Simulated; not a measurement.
# SrMg: energies, forces and stress near the listed structure, part 2 of 2

A set of self-consistent runs on SrMg under swapped elements, distortions that keep the symmetry, to map its energy surface near the listed cell.

DFT PBE, scalar-relativistic, plane waves, PAW. The steps go on from the part before.

## Step 8: One element swapped, cell strained: Sr → Be, first probe

What differs from the listed cell: Be takes all sites of Sr, and lengths are scaled by 0.823 as a first guess of the size; strain xx, yy, zz, yz, xz, xy = -5.4, -5.4, +0.6, +0.0, +0.0, +0.0 %; atoms moved by 0.15 Å root mean square, at most 0.15 Å.

input.yaml reads:

```yaml
crystal:
  lattice:
    - [3.1690622783, 0.0, 0.0]
    - [-1.5845311392, 2.7444884392, 0.0]
    - [0.0, 0.0, 9.1989623438]
  atoms:
    - { symbol: Be, position: [0.66666667, 0.33333333, 0.17454935] }
    - { symbol: Be, position: [0.33333333, 0.66666667, 0.82545065] }
    - { symbol: Mg, position: [0.33333333, 0.66666667, 0.4223121865] }
    - { symbol: Mg, position: [0.66666667, 0.33333333, 0.5776878135] }
basis:
  ecutwfc: 420
kpoints:
  mp_grid: { grid: [6, 6, 2] }
hamiltonian:
  xc: pbe
scf:
  occupations: { method: gaussian, width: 0.1 }
output:
  forces: true
  stress: true
  eigenvalues: true
```

The run is started by

```
$ dft run input.yaml --threads 1 --pin off --max-ram 1331MiB --backend cpu --events-out ev --progress --plain --runs-dir out
```

The program printed (excerpt; [...] marks lines left out):

```text
Warning: RAYON_NUM_THREADS=1 ignored (pool sized by the plan → 1); use --threads N
[...]
Pseudopotentials: kind: paw
Pseudopotential: Be, paw, valence charge 2, recommended cutoff 420 eV (normal), Be.paw
Pseudopotential: Mg, paw, valence charge 10, recommended cutoff 420 eV (normal), Mg.paw
Functional definition: PBE
[...]
Crystal: 4 atoms, lattice volume = 80.008 Å³
Basis set: ecut = 420 eV, 1555 PW (Γ), exchange–correlation on 48×48×128 points (8 copies of the dense FFT grid, shifted against one another)
Bands: 16, of which v1, the nominal top of the filled ones, is band 12 counted from 1 (11 counted from 0)
Symmetry: 12 space group operations
Space group: P-3m1 (ITA 164), of the structure as read, at distance tolerance 4.3e-5 Å
k-points: 14 of 72
[...]
SCF iter   1: F=—  HF=-4026.927368 eV  |F-HF|=—  |Δ(HF+E_count)|=         —  Δρ=3.96e-3  dr2=8.37e-2  ethr=1.77e-3  ⟨swp⟩=5.8  Hψ=1135  notcnv=0
[...]
SCF iter   7: F=-4026.914835 eV  HF=-4026.914835 eV  |F-HF|=1.56e-8  |Δ(HF+E_count)|=   2.68e-7  Δρ=2.99e-6  dr2=2.44e-8  ethr=4.17e-10  ⟨swp⟩=4.1  Hψ=910  notcnv=0
[...]
SCF converged after 7 iterations
Free energy (F): -4026.914835 eV
[...]
E sigma→0 (E₀):  -4026.909842 eV
Entropy (-TS):   -0.009986 eV (-2.496 meV/atom)
Fermi energy:    4.140233 eV
[...]
--- Forces (eV/Å), atoms counted from 1 ---
  atom   1  Be     0.00000000    -0.00000000    -0.15181953
  atom   2  Be     0.00000000     0.00000000     0.15181953
  atom   3  Mg    -0.00000000     0.00000000    -5.86743163
  atom   4  Mg     0.00000000    -0.00000000     5.86743163
[...]
--- Stress (GPa, compression-positive) ---
        0.936599      -0.000000      -0.000000
       -0.000000       0.936599       0.000000
        0.000000       0.000000       7.962159
  P = ⅓ Tr σ = 3.2785 GPa (32.785 kbar)
--- Band table (eV; the first three rows and the last of 14) ---
  k-point 0: bands = ["-71.9424", "-71.8554", "-38.7497", "-38.7074", "-38.7074", "-38.5719", "-38.5719", "-38.5678", "-3.6872", "-1.4252", "-0.6444", "3.4563", "3.7689", "9.6603", "11.4658", "11.4658"]
[...]
```

Wall time 0.82 s (1 thread of an x86-64 CPU, shared host); peak memory 0.37 GiB.

## Step 9: Substitution of an element, cell strained: Sr → Be

input.yaml: that of step 8 with these lines changed.

```diff
@@ -13,3 +13,3 @@
 kpoints:
-  mp_grid: { grid: [6, 6, 2] }
+  mp_grid: { grid: [15, 15, 6] }
 hamiltonian:
```

The run is started by

```
$ dft run input.yaml --threads 1 --pin off --max-ram 1331MiB --backend cpu --events-out ev --progress --plain --runs-dir out
```

The program printed (excerpt; [...] marks lines left out):

```text
Warning: RAYON_NUM_THREADS=1 ignored (pool sized by the plan → 1); use --threads N
[...]
Pseudopotentials: kind: paw
Pseudopotential: Be, paw, valence charge 2, recommended cutoff 420 eV (normal), Be.paw
Pseudopotential: Mg, paw, valence charge 10, recommended cutoff 420 eV (normal), Mg.paw
Functional definition: PBE
[...]
Crystal: 4 atoms, lattice volume = 80.008 Å³
Basis set: ecut = 420 eV, 1555 PW (Γ), exchange–correlation on 48×48×128 points (8 copies of the dense FFT grid, shifted against one another)
Bands: 16, of which v1, the nominal top of the filled ones, is band 12 counted from 1 (11 counted from 0)
Symmetry: 12 space group operations
Space group: P-3m1 (ITA 164), of the structure as read, at distance tolerance 4.3e-5 Å
k-points: 146 of 1350
[...]
SCF iter   1: F=—  HF=-4026.919933 eV  |F-HF|=—  |Δ(HF+E_count)|=         —  Δρ=3.95e-3  dr2=1.28e-1  ethr=1.77e-3  ⟨swp⟩=5.8  Hψ=12086  notcnv=0
[...]
SCF iter   8: F=-4026.903885 eV  HF=-4026.903885 eV  |F-HF|=3.69e-10  |Δ(HF+E_count)|=   4.39e-9  Δρ=4.84e-7  dr2=6.10e-10  ethr=2.38e-10  ⟨swp⟩=2.1  Hψ=7305  notcnv=0
[...]
SCF converged after 8 iterations
Free energy (F): -4026.903885 eV
[...]
E sigma→0 (E₀):  -4026.898217 eV
Entropy (-TS):   -0.011337 eV (-2.834 meV/atom)
Fermi energy:    4.028972 eV
[...]
--- Forces (eV/Å), atoms counted from 1 ---
  atom   1  Be    -0.00000000    -0.00000000    -0.01480678
  atom   2  Be    -0.00000000     0.00000000     0.01480678
  atom   3  Mg    -0.00000000     0.00000000    -5.82692832
  atom   4  Mg     0.00000000    -0.00000000     5.82692832
[...]
--- Stress (GPa, compression-positive) ---
        1.261181      -0.000000       0.000000
       -0.000000       1.261181      -0.000000
        0.000000       0.000000       6.664789
  P = ⅓ Tr σ = 3.0624 GPa (30.624 kbar)
--- Band table (eV; the first three rows and the last of 146) ---
  k-point 0: bands = ["-71.9294", "-71.8423", "-38.7398", "-38.6924", "-38.6924", "-38.5581", "-38.5569", "-38.5569", "-3.6572", "-1.4064", "-0.6684", "3.4526", "3.7634", "9.6650", "11.4553", "11.4553"]
[...]
```

Wall time 5.2 s (1 thread of an x86-64 CPU, shared host); peak memory 0.48 GiB.

## Step 10: All points side by side

This closing draws on all 2 parts.

```
step                                                case  energy (meV/atom)  pressure (GPa)  largest force (eV/Å)  gap on the mesh (eV)
   3         one element swapped, cell strained: Sr → Ca                n/a             0.6                  0.48                  0.00
   5                     a change within the space group               +0.0            -1.2                  0.39                  0.00
   6                     a change within the space group              -26.0             1.8                  0.35                  0.00
   9  substitution of an element, cell strained: Sr → Be                n/a             3.1                  5.83                  0.00
```

Energies are counted from step 5, with the smearing taken to zero. Other atoms or functionals have another zero of energy (n/a). A gap of 0.00 means none on the mesh at this level.

**Reading.** Among the distorted cells of the listed formula and level the largest force, 0.39 eV/Å, comes in step 5, shared by 2 atoms. The distorted cells of the listed formula and level show no gap on the mesh.
